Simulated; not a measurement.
**C12H8O: single points with varied inputs**

Aim: run C12H8O under a spread of inputs, and see what each costs and gives.

Program: an electronic-structure code, Gaussian basis. Level of theory: the settings change from run to run. These are calculated values, not measurements.

### 1 The molecule

The geometry comes from an earlier relaxation with PBE0-D4 in a triple-zeta def2 set; it is a stationary point, not always the lowest conformer.

21 atoms, charge 0, spin multiplicity 1.

Atoms are counted from 1 here; the program's logs count them from 0.

Bond lengths: C1–C2 1.396 Å, C1–C6 1.387 Å, C1–H14 1.084 Å, C2–C3 1.384 Å, C2–H15 1.083 Å, C3–C4 1.390 Å, C3–H16 1.084 Å, C4–C5 1.398 Å, C4–C13 1.443 Å, C5–C6 1.380 Å, C5–O7 1.363 Å, C6–H17 1.083 Å, O7–C8 1.363 Å, C8–C9 1.380 Å, C8–C13 1.398 Å, C9–C10 1.387 Å, C9–H18 1.083 Å, C10–C11 1.396 Å and more. Angles: C2–C1–C6 121.4°, C2–C1–H14 119.4°, C6–C1–H14 119.2°, C1–C2–C3 121.0°, C1–C2–H15 119.3°, C3–C2–H15 119.7°, C2–C3–C4 118.5°, C2–C3–H16 120.7°, C4–C3–H16 120.8°, C3–C4–C5 119.2°, C3–C4–C13 135.6°, C5–C4–C13 105.3°, C4–C5–C6 123.2°, C4–C5–O7 111.7°, C6–C5–O7 125.1°, C1–C6–C5 116.6°, C1–C6–H17 122.1°, C5–C6–H17 121.3° and more.

### 2 wB97M-V/def2-TZVPD

This run has a point charge of 2.00 e beside it.

The input, in.yaml:

```yaml
crystal:
  periodic: [false, false, false]
  atoms:
    - {symbol: C, position_ang: [-2.994315, -1.417912, -0.780372]}
    - {symbol: C, position_ang: [-2.029982, -2.396484, -0.532925]}
    - {symbol: C, position_ang: [-0.733052, -2.051075, -0.194130]}
    - {symbol: C, position_ang: [-0.407176, -0.702464, -0.104507]}
    - {symbol: C, position_ang: [-1.393905, 0.255545, -0.357875]}
    - {symbol: C, position_ang: [-2.691614, -0.067307, -0.696737]}
    - {symbol: O, position_ang: [-0.910247, 1.523666, -0.227533]}
    - {symbol: C, position_ang: [0.403405, 1.393792, 0.113776]}
    - {symbol: C, position_ang: [1.270556, 2.441944, 0.342982]}
    - {symbol: C, position_ang: [2.573352, 2.108105, 0.680671]}
    - {symbol: C, position_ang: [2.980458, 0.776647, 0.781942]}
    - {symbol: C, position_ang: [2.094192, -0.260572, 0.547794]}
    - {symbol: C, position_ang: [0.782614, 0.051038, 0.207720]}
    - {symbol: H, position_ang: [-4.001558, -1.718824, -1.043589]}
    - {symbol: H, position_ang: [-2.304196, -3.442000, -0.608047]}
    - {symbol: H, position_ang: [0.010729, -2.815978, -0.003314]}
    - {symbol: H, position_ang: [-3.430842, 0.700499, -0.886366]}
    - {symbol: H, position_ang: [0.943244, 3.470612, 0.261422]}
    - {symbol: H, position_ang: [3.289841, 2.898837, 0.869762]}
    - {symbol: H, position_ang: [4.007052, 0.554943, 1.048201]}
    - {symbol: H, position_ang: [2.416944, -1.292112, 0.628124]}
basis:
  gaussian: {orbitals: def2-TZVPD, point_charges: [{charge: 2.00, position_ang: [7.664, -0.564, -0.606]}]}
hamiltonian: {xc: {name: wB97M-V}}
output: {forces: true}
```

Launch:

```
dft run in.yaml --threads 4 --pin off --events-out ev --progress --plain --max-ram 66560MiB --backend cuda --devices 0, --max-vram 37GiB
```

The log of the run:

```text
Functional definition: wB97M-V
  name "wB97M-V"
  cite "Mardirossian & Head-Gordon, J. Chem. Phys. 144, 214110 (2016) doi:10.1063/1.4952647"
  cite "Becke, J. Chem. Phys. 107, 8554 (1997) doi:10.1063/1.475007"
  cite "Vydrov & Van Voorhis, J. Chem. Phys. 133, 244103 (2010) doi:10.1063/1.3521275"
  # Of w^i u^j: cxij and so on, Table III.
  parameter omega = 0.3/bohr
  parameter cx = 0.15
  parameter cx01 = 1.007
  parameter cx10 = 0.259
  parameter css00 = 0.443
  parameter css04 = -1.437
  parameter css10 = -4.535
  parameter css20 = -3.390
  parameter css43 = 4.278
  parameter cos00 = 1.000
  parameter cos10 = 1.358
  parameter cos20 = 2.924
  parameter cos21 = -8.812
  parameter cos60 = -1.390
  parameter cos61 = 9.142
  parameter b = 6.0
  parameter c = 0.01
  gx(w, u) = 1 - cx + cx01*u + cx10*w
  gss(w, u) = css00 + css04*u^4 + css10*w + css20*w^2 + css43*w^4*u^3
  gos(w, u) = cos00 + cos10*w + (cos20 + cos21*u)*w^2 + (cos60 + cos61*u)*w^6
  exchange = spin_sum(e_x_unif_sr(omega)*gx(b97_w, b97_u_x)) + cx*exact_x_sr(omega) + exact_x_lr(omega)
  correlation = spin_sum(e_c_pw_mod_same_spin*gss(b97_w, b97_u_same))
      + integral(e_c_pw_mod_opposite_spin*gos(b97_w_opposite, b97_u_opposite)) + vv10(b, c)
2680 factors; their error is unknown
842 factors; integrals over basis functions are off by at most 1.1e-5 eV
mean field evaluation 1: about -14613.0005 eV, gradient 6.2e1 eV
mean field evaluation 2: about -14617.4000 eV, gradient 4.4e1 eV
mean field evaluation 4: about -14621.8567 eV, gradient 4.2e0 eV
mean field evaluation 8: about -14621.9247 eV, gradient 8.4e-2 eV
mean field evaluation 16: about -14621.8671 eV, gradient 1.6e-2 eV
mean field -14621.86711357 eV, -537.3437053663 hartree, gradient 3.3e-5 eV, S^2 0.000000; 0 other end points of the search recorded, 0 dependent functions left out
the calculation of the forces begins
reference -14621.86719826 eV, -537.3437084786 hartree; 44, 44 occupied and 512, 512 virtual orbitals, 2680 factors
Total energy: -14621.86719826 eV, -537.3437084786 hartree
Atom 0 at    -2.994315    -1.417912    -0.780372 Å, force    -0.060292     0.121596    -0.017872 eV/Å
Atom 1 at    -2.029982    -2.396484    -0.532925 Å, force     0.109299    -0.151548     0.018053 eV/Å
Atom 2 at    -0.733052    -2.051075    -0.194130 Å, force     0.007293    -0.109127    -0.012469 eV/Å
Atom 3 at    -0.407176    -0.702464    -0.104507 Å, force    -0.371020    -0.060077    -0.093880 eV/Å
Atom 4 at    -1.393905     0.255545    -0.357875 Å, force     0.007905    -0.535651     0.004005 eV/Å
Atom 5 at    -2.691614    -0.067307    -0.696737 Å, force    -0.151258     0.023077    -0.045148 eV/Å
Atom 6 at    -0.910247     1.523666    -0.227533 Å, force     0.407418     0.429788     0.103553 eV/Å
Atom 7 at     0.403405     1.393792     0.113776 Å, force    -0.209797     0.032226    -0.040751 eV/Å
Atom 8 at     1.270556     2.441944     0.342982 Å, force     0.098316     0.115906     0.018876 eV/Å
Atom 9 at     2.573352     2.108105     0.680671 Å, force     0.172138     0.215715    -0.037628 eV/Å
Atom 10 at     2.980458     0.776647     0.781942 Å, force    -0.118791     0.089644    -0.266950 eV/Å
Atom 11 at     2.094192    -0.260572     0.547794 Å, force    -0.021065    -0.192052    -0.100913 eV/Å
Atom 12 at     0.782614     0.051038     0.207720 Å, force     0.203305    -0.001731     0.061127 eV/Å
Atom 13 at    -4.001558    -1.718824    -1.043589 Å, force     0.069761     0.023577     0.022646 eV/Å
Atom 14 at    -2.304196    -3.442000    -0.608047 Å, force     0.015229     0.071434     0.011389 eV/Å
Atom 15 at     0.010729    -2.815978    -0.003314 Å, force    -0.049612     0.000672     0.006104 eV/Å
Atom 16 at    -3.430842     0.700499    -0.886366 Å, force     0.038760    -0.043167     0.015415 eV/Å
Atom 17 at     0.943244     3.470612     0.261422 Å, force     0.021066    -0.056922     0.025756 eV/Å
Atom 18 at     3.289841     2.898837     0.869762 Å, force    -0.067774     0.018032     0.028088 eV/Å
Atom 19 at     4.007052     0.554943     1.048201 Å, force     0.216066    -0.040219     0.229253 eV/Å
Atom 20 at     2.416944    -1.292112     0.628124 Å, force    -0.084030    -0.026531     0.038868 eV/Å
Dipole moment:    -0.963110    -0.116517    -0.046330 e Å
```

Run time: 16 s. Hardware: 1 × H100 (card shared with other runs) with 4 threads of AMD EPYC 7R13, shared host.

Largest force 0.601 eV/Å, dipole 4.67 D.

### 3 B2PLYP/def2-SVP

Options: a grid of angular degree 23.

Edit in.yaml of step 2 so:

```diff
@@ -25,4 +25,4 @@
 basis:
-  gaussian: {orbitals: def2-TZVPD, point_charges: [{charge: 2.00, position_ang: [7.664, -0.564, -0.606]}]}
-hamiltonian: {xc: {name: wB97M-V}}
+  gaussian: {orbitals: def2-SVP, final_grid: {core_spheres: 8, valence_spheres: 7, degree: 23}}
+hamiltonian: {xc: {name: B2PLYP}}
 output: {forces: true}
```

Launch:

```
dft run in.yaml --threads 4 --pin off --events-out ev --progress --plain --max-ram 66560MiB --backend cpu
```

The log of the run:

```text
Functional definition: B2PLYP
  name "B2PLYP"
  cite "Grimme, J. Chem. Phys. 124, 034108 (2006) doi:10.1063/1.2148954"
  cite "Becke, Phys. Rev. A 38, 3098 (1988) doi:10.1103/PhysRevA.38.3098"
  cite "Lee, Yang & Parr, Phys. Rev. B 37, 785 (1988) doi:10.1103/PhysRevB.37.785"
  parameter a = 0.53
  parameter c = 0.27
  exchange = (1 - a)*b88_x + a*exact_x
  correlation = (1 - c)*lyp_c + c*(mp2_os + mp2_ss)
2285 factors; integrals over basis functions are off by at most 1.5e-3 eV
mean field evaluation 1: about -14571.9665 eV, gradient 5.0e1 eV
mean field evaluation 2: about -14573.4474 eV, gradient 4.9e1 eV
mean field evaluation 4: about -14579.7592 eV, gradient 8.7e0 eV
mean field evaluation 8: about -14579.9763 eV, gradient 4.4e-1 eV
mean field evaluation 16: about -14579.9769 eV, gradient 9.0e-4 eV
mean field -14579.97689656 eV, -535.8042682853 hartree, gradient 9.0e-6 eV, S^2 0.000000; 0 other end points of the search recorded, 0 dependent functions left out
13 core orbitals not correlated: weight in the atoms' cores, before any rotation towards them, 1.000 or more for the frozen orbitals, at most 0.000 for the correlated occupied ones
reference -14579.97720035 eV, -535.8042794493 hartree; 31, 31 occupied and 178, 178 virtual orbitals, 2285 factors
second order -57.44221623 eV of doubles, -0.00000000 eV of singles
the calculation of the forces begins
Total energy: -14595.48659873 eV, -536.3742393272 hartree
Atom 0 at    -2.994315    -1.417912    -0.780372 Å, force    -0.300956    -0.071100    -0.078540 eV/Å
Atom 1 at    -2.029982    -2.396484    -0.532925 Å, force    -0.097962    -0.314989    -0.026431 eV/Å
Atom 2 at    -0.733052    -2.051075    -0.194130 Å, force     0.228447    -0.235844     0.058448 eV/Å
Atom 3 at    -0.407176    -0.702464    -0.104507 Å, force     0.207063    -0.046101     0.053681 eV/Å
Atom 4 at    -1.393905     0.255545    -0.357875 Å, force     0.018141     0.360366     0.006093 eV/Å
Atom 5 at    -2.691614    -0.067307    -0.696737 Å, force    -0.292510     0.151590    -0.075606 eV/Å
Atom 6 at    -0.910247     1.523666    -0.227533 Å, force    -0.134437     0.226386    -0.034195 eV/Å
Atom 7 at     0.403405     1.393792     0.113776 Å, force    -0.319172     0.146586    -0.082524 eV/Å
Atom 8 at     1.270556     2.441944     0.342982 Å, force     0.001905     0.338022     0.001691 eV/Å
Atom 9 at     2.573352     2.108105     0.680671 Å, force     0.197735     0.244789     0.052405 eV/Å
Atom 10 at     2.980458     0.776647     0.781942 Å, force     0.316260    -0.052684     0.082052 eV/Å
Atom 11 at     2.094192    -0.260572     0.547794 Å, force     0.099776    -0.317168     0.024872 eV/Å
Atom 12 at     0.782614     0.051038     0.207720 Å, force    -0.053893    -0.211541    -0.014827 eV/Å
Atom 13 at    -4.001558    -1.718824    -1.043589 Å, force    -0.270170    -0.082270    -0.070614 eV/Å
Atom 14 at    -2.304196    -3.442000    -0.608047 Å, force    -0.071476    -0.277019    -0.019603 eV/Å
Atom 15 at     0.010729    -2.815978    -0.003314 Å, force     0.199528    -0.200440     0.051228 eV/Å
Atom 16 at    -3.430842     0.700499    -0.886366 Å, force    -0.177406     0.207194    -0.045435 eV/Å
Atom 17 at     0.943244     3.470612     0.261422 Å, force    -0.098351     0.257266    -0.024712 eV/Å
Atom 18 at     3.289841     2.898837     0.869762 Å, force     0.193536     0.211385     0.051120 eV/Å
Atom 19 at     4.007052     0.554943     1.048201 Å, force     0.271452    -0.059844     0.070366 eV/Å
Atom 20 at     2.416944    -1.292112     0.628124 Å, force     0.082490    -0.274582     0.020531 eV/Å
Dipole moment:     0.069240    -0.116609     0.017556 e Å
```

Wall time 18 s (4 threads of AMD EPYC 7R13, shared host).

Largest force 0.361 eV/Å, dipole 0.66 D.

### 4 PBE-QIDH/aug-cc-pVDZ

Options: density fitting with cc-pVTZ-jkfit, high accuracy.

Edit in.yaml of step 3 so:

```diff
@@ -25,4 +25,5 @@
 basis:
-  gaussian: {orbitals: def2-SVP, final_grid: {core_spheres: 8, valence_spheres: 7, degree: 23}}
-hamiltonian: {xc: {name: B2PLYP}}
+  gaussian: {orbitals: aug-cc-pVDZ, fitting: {mean_field: cc-pVTZ-jkfit}}
+hamiltonian: {xc: {name: PBE-QIDH}}
+accuracy: high
 output: {forces: true}
```

Launch:

```
dft run in.yaml --threads 4 --pin off --events-out ev --progress --plain --max-ram 66560MiB --backend cuda --devices 0, --max-vram 37GiB
```

The log of the run:

```text
Functional definition: PBE-QIDH
  name "PBE-QIDH"
  cite "Brémond, Sancho-García, Pérez-Jiménez & Adamo, J. Chem. Phys. 141, 031101 (2014) doi:10.1063/1.4890314"
  cite "Perdew, Burke & Ernzerhof, Phys. Rev. Lett. 77, 3865 (1996) doi:10.1103/PhysRevLett.77.3865"
  parameter a = 3^(-1/3)
  parameter c = 1/3
  exchange = (1 - a)*pbe_x + a*exact_x
  correlation = (1 - c)*pbe_c + c*(mp2_os + mp2_ss)
1267 factors; integrals over basis functions are off by at most 1.3e-1 eV
mean field evaluation 1: about -14573.4934 eV, gradient 5.7e1 eV
mean field evaluation 2: about -14573.4921 eV, gradient 5.7e1 eV
mean field evaluation 4: about -14582.2233 eV, gradient 7.4e0 eV
mean field evaluation 8: about -14582.3593 eV, gradient 4.2e-2 eV
mean field evaluation 16: about -14582.3596 eV, gradient 1.1e-4 eV
mean field -14582.35956436 eV, -535.8918297120 hartree, gradient 3.1e-8 eV, S^2 0.000000; 0 other end points of the search recorded, 0 dependent functions left out
13 core orbitals not correlated: weight in the atoms' cores, before any rotation towards them, 1.000 or more for the frozen orbitals, at most 0.000 for the correlated occupied ones
reference -14582.35956815 eV, -535.8918298512 hartree; 31, 31 occupied and 327, 327 virtual orbitals, 1267 factors
second order -55.39384564 eV of doubles, -0.00000000 eV of singles
the calculation of the forces begins
Total energy: -14600.82418336 eV, -536.5703919445 hartree
Atom 0 at    -2.994315    -1.417912    -0.780372 Å, force    -0.193978    -0.041519    -0.050593 eV/Å
Atom 1 at    -2.029982    -2.396484    -0.532925 Å, force    -0.053111    -0.224306    -0.014425 eV/Å
Atom 2 at    -0.733052    -2.051075    -0.194130 Å, force     0.193999    -0.164857     0.049730 eV/Å
Atom 3 at    -0.407176    -0.702464    -0.104507 Å, force     0.048603     0.043225     0.012744 eV/Å
Atom 4 at    -1.393905     0.255545    -0.357875 Å, force     0.144837     0.064194     0.037997 eV/Å
Atom 5 at    -2.691614    -0.067307    -0.696737 Å, force    -0.202965     0.187872    -0.052186 eV/Å
Atom 6 at    -0.910247     1.523666    -0.227533 Å, force    -0.141393     0.238102    -0.035962 eV/Å
Atom 7 at     0.403405     1.393792     0.113776 Å, force    -0.121048    -0.104350    -0.031872 eV/Å
Atom 8 at     1.270556     2.441944     0.342982 Å, force    -0.070010     0.272050    -0.017259 eV/Å
Atom 9 at     2.573352     2.108105     0.680671 Å, force     0.123688     0.159728     0.032855 eV/Å
Atom 10 at     2.980458     0.776647     0.781942 Å, force     0.217665    -0.052848     0.056401 eV/Å
Atom 11 at     2.094192    -0.260572     0.547794 Å, force     0.054139    -0.253264     0.013228 eV/Å
Atom 12 at     0.782614     0.051038     0.207720 Å, force    -0.059102    -0.025162    -0.015557 eV/Å
Atom 13 at    -4.001558    -1.718824    -1.043589 Å, force    -0.133612    -0.036010    -0.034908 eV/Å
Atom 14 at    -2.304196    -3.442000    -0.608047 Å, force    -0.036458    -0.137187    -0.009987 eV/Å
Atom 15 at     0.010729    -2.815978    -0.003314 Å, force     0.094298    -0.098056     0.024208 eV/Å
Atom 16 at    -3.430842     0.700499    -0.886366 Å, force    -0.097501     0.093522    -0.025045 eV/Å
Atom 17 at     0.943244     3.470612     0.261422 Å, force    -0.036498     0.132162    -0.009058 eV/Å
Atom 18 at     3.289841     2.898837     0.869762 Å, force     0.091682     0.106659     0.024266 eV/Å
Atom 19 at     4.007052     0.554943     1.048201 Å, force     0.134903    -0.028668     0.034956 eV/Å
Atom 20 at     2.416944    -1.292112     0.628124 Å, force     0.041862    -0.131286     0.010466 eV/Å
Dipole moment:     0.068652    -0.115617     0.017401 e Å
```

Run time: 12 s. Hardware: 1 × H100 (card shared with other runs) with 4 threads of AMD EPYC 7R13, shared host; peak host memory 1.9 GiB.

Largest force 0.281 eV/Å, dipole 0.65 D.

### 5 wPBEh/cc-pVDZ

This run has density fitting with def2-universal-jkfit, the search for lower states set to light.

Edit in.yaml of step 4 so:

```diff
@@ -25,5 +25,5 @@
 basis:
-  gaussian: {orbitals: aug-cc-pVDZ, fitting: {mean_field: cc-pVTZ-jkfit}}
-hamiltonian: {xc: {name: PBE-QIDH}}
-accuracy: high
+  gaussian: {orbitals: cc-pVDZ, fitting: {mean_field: def2-universal-jkfit}}
+hamiltonian: {xc: {name: wPBEh}}
+scf: {lower_state_search: light}
 output: {forces: true}
```

Launch:

```
dft run in.yaml --threads 4 --pin off --events-out ev --progress --plain --max-ram 66560MiB --backend cpu
```

The log of the run:

```text
Functional definition: wPBEh
  name "wPBEh"
  cite "Heyd, Scuseria & Ernzerhof, J. Chem. Phys. 118, 8207 (2003) doi:10.1063/1.1564060"
  cite "Krukau, Vydrov, Izmaylov & Scuseria, J. Chem. Phys. 125, 224106 (2006) doi:10.1063/1.2404663"
  cite "Heyd & Scuseria, J. Chem. Phys. 120, 7274 (2004) doi:10.1063/1.1668634"
  cite "Ernzerhof & Perdew, J. Chem. Phys. 109, 3313 (1998) doi:10.1063/1.476928"
  cite "Perdew, Burke & Ernzerhof, Phys. Rev. Lett. 77, 3865 (1996) doi:10.1103/PhysRevLett.77.3865"
  parent pbe
  parameter a = 0.25
  parameter omega = 0.11/bohr
  exchange = wpbe_x - a*pbe_x_sr(omega) + a*exact_x_sr(omega)
  correlation = pbe_c
1121 factors; integrals over basis functions are off by at most 2.1e-1 eV
1121 factors; integrals over basis functions are off by at most 1.8e-7 eV
mean field evaluation 1: about -14595.9743 eV, gradient 6.4e1 eV
mean field evaluation 2: about -14593.5716 eV, gradient 7.2e1 eV
mean field evaluation 4: about -14606.8450 eV, gradient 6.0e0 eV
mean field evaluation 8: about -14606.9616 eV, gradient 1.6e-1 eV
mean field evaluation 16: about -14606.9616 eV, gradient 2.6e-5 eV
mean field -14606.96162541 eV, -536.7959387797 hartree, gradient 2.5e-5 eV, S^2 0.000000; 0 other end points of the search recorded, 0 dependent functions left out
the calculation of the forces begins
reference -14606.96166816 eV, -536.7959403507 hartree; 44, 44 occupied and 178, 178 virtual orbitals, 1121 factors
Total energy: -14606.96166816 eV, -536.7959403507 hartree
Atom 0 at    -2.994315    -1.417912    -0.780372 Å, force    -0.072510    -0.046295    -0.019004 eV/Å
Atom 1 at    -2.029982    -2.396484    -0.532925 Å, force    -0.043732    -0.070724    -0.011428 eV/Å
Atom 2 at    -0.733052    -2.051075    -0.194130 Å, force     0.062452    -0.078365     0.015802 eV/Å
Atom 3 at    -0.407176    -0.702464    -0.104507 Å, force     0.145125    -0.016999     0.037656 eV/Å
Atom 4 at    -1.393905     0.255545    -0.357875 Å, force     0.056125     0.196515     0.015381 eV/Å
Atom 5 at    -2.691614    -0.067307    -0.696737 Å, force    -0.086543     0.049212    -0.022375 eV/Å
Atom 6 at    -0.910247     1.523666    -0.227533 Å, force    -0.128766     0.216832    -0.032751 eV/Å
Atom 7 at     0.403405     1.393792     0.113776 Å, force    -0.194999     0.037319    -0.050622 eV/Å
Atom 8 at     1.270556     2.441944     0.342982 Å, force    -0.003158     0.101999    -0.000455 eV/Å
Atom 9 at     2.573352     2.108105     0.680671 Å, force     0.072721     0.045750     0.019207 eV/Å
Atom 10 at     2.980458     0.776647     0.781942 Å, force     0.080878     0.008163     0.021027 eV/Å
Atom 11 at     2.094192    -0.260572     0.547794 Å, force     0.039161    -0.092949     0.009902 eV/Å
Atom 12 at     0.782614     0.051038     0.207720 Å, force    -0.050911    -0.141325    -0.013829 eV/Å
Atom 13 at    -4.001558    -1.718824    -1.043589 Å, force    -0.273719    -0.078422    -0.071523 eV/Å
Atom 14 at    -2.304196    -3.442000    -0.608047 Å, force    -0.072628    -0.282039    -0.019922 eV/Å
Atom 15 at     0.010729    -2.815978    -0.003314 Å, force     0.199527    -0.199241     0.051231 eV/Å
Atom 16 at    -3.430842     0.700499    -0.886366 Å, force    -0.181930     0.207636    -0.046611 eV/Å
Atom 17 at     0.943244     3.470612     0.261422 Å, force    -0.096680     0.261632    -0.024263 eV/Å
Atom 18 at     3.289841     2.898837     0.869762 Å, force     0.191824     0.216398     0.050691 eV/Å
Atom 19 at     4.007052     0.554943     1.048201 Å, force     0.276307    -0.061060     0.071625 eV/Å
Atom 20 at     2.416944    -1.292112     0.628124 Å, force     0.081456    -0.274037     0.020262 eV/Å
Dipole moment:     0.061640    -0.103807     0.015624 e Å
```

Run time: 6 s. Hardware: 4 threads of AMD EPYC 7R13, shared host.

Largest force 0.294 eV/Å, dipole 0.58 D.

### 6 CCSD/ANO-RCC-VTZP

This run has finite nuclei, 2 DIIS vectors.

Edit in.yaml of step 5 so:

```diff
@@ -25,5 +25,4 @@
 basis:
-  gaussian: {orbitals: cc-pVDZ, fitting: {mean_field: def2-universal-jkfit}}
-hamiltonian: {xc: {name: wPBEh}}
-scf: {lower_state_search: light}
-output: {forces: true}
+  gaussian: {orbitals: ANO-RCC-VTZP, nuclear_model: gaussian}
+hamiltonian: {xc: {name: HF}}
+correlation: {method: ccsd, diis_vectors: 2}
```

Launch:

```
dft run in.yaml --threads 4 --pin off --events-out ev --progress --plain --max-ram 66560MiB --backend cuda --devices 0, --max-vram 37GiB
```

The log of the run:

```text
Functional definition: HF
  name "HF"
  cite "Fock, Z. Phys. 61, 126 (1930) doi:10.1007/BF01340294"
  parent pbe
  exchange = exact_x
  correlation = 0
2943 factors; integrals over basis functions are off by at most 1.5e-3 eV
mean field evaluation 1: about -14534.0084 eV, gradient 4.9e1 eV
mean field evaluation 2: about -14534.3671 eV, gradient 4.9e1 eV
mean field evaluation 4: about -14541.1354 eV, gradient 7.6e0 eV
mean field evaluation 8: about -14541.3010 eV, gradient 2.8e-1 eV
mean field evaluation 16: about -14540.9085 eV, gradient 2.6e0 eV
mean field -14541.30151951 eV, -534.3829743937 hartree, gradient 4.6e-6 eV, S^2 0.000000; 0 other end points of the search recorded, 0 dependent functions left out; unrestricted orbitals would lower it
13 core orbitals not correlated: weight in the atoms' cores, before any rotation towards them, 1.000 or more for the frozen orbitals, at most 0.000 for the correlated occupied ones
reference -14541.30151951 eV, -534.3829743937 hartree; 31, 31 occupied and 458, 458 virtual orbitals, 2943 factors
second order -57.46660015 eV of doubles, -0.00000000 eV of singles
cycle   1  -55.91522413 eV  change     1.6e0 eV  update   1.9e-1
cycle   2  -57.52565758 eV  change    -1.6e0 eV  update   6.3e-2
cycle   3  -57.85454574 eV  change   -3.3e-1 eV  update   2.6e-2
cycle   4  -57.80639312 eV  change    4.8e-2 eV  update   8.3e-3
cycle   5  -57.85471501 eV  change   -4.8e-2 eV  update   5.5e-3
cycle   6  -57.84447843 eV  change    1.0e-2 eV  update   1.9e-3
cycle   7  -57.84682549 eV  change   -2.3e-3 eV  update   9.6e-4
cycle   8  -57.84661444 eV  change    2.1e-4 eV  update   5.8e-4
cycle   9  -57.84571959 eV  change    8.9e-4 eV  update   2.5e-4
cycle  10  -57.84569594 eV  change    2.4e-5 eV  update   1.9e-4
cycle  11  -57.84544430 eV  change    2.5e-4 eV  update   7.4e-5
cycle  12  -57.84547824 eV  change   -3.4e-5 eV  update   4.3e-5
Total energy: -14599.14699774 eV, -536.5087565098 hartree
Relativity: scalar
```

Wall time 46 s (1 × H100 (card shared with other runs) with 4 threads of AMD EPYC 7R13, shared host).

T1 0.012.

[end of part 1 of 2]
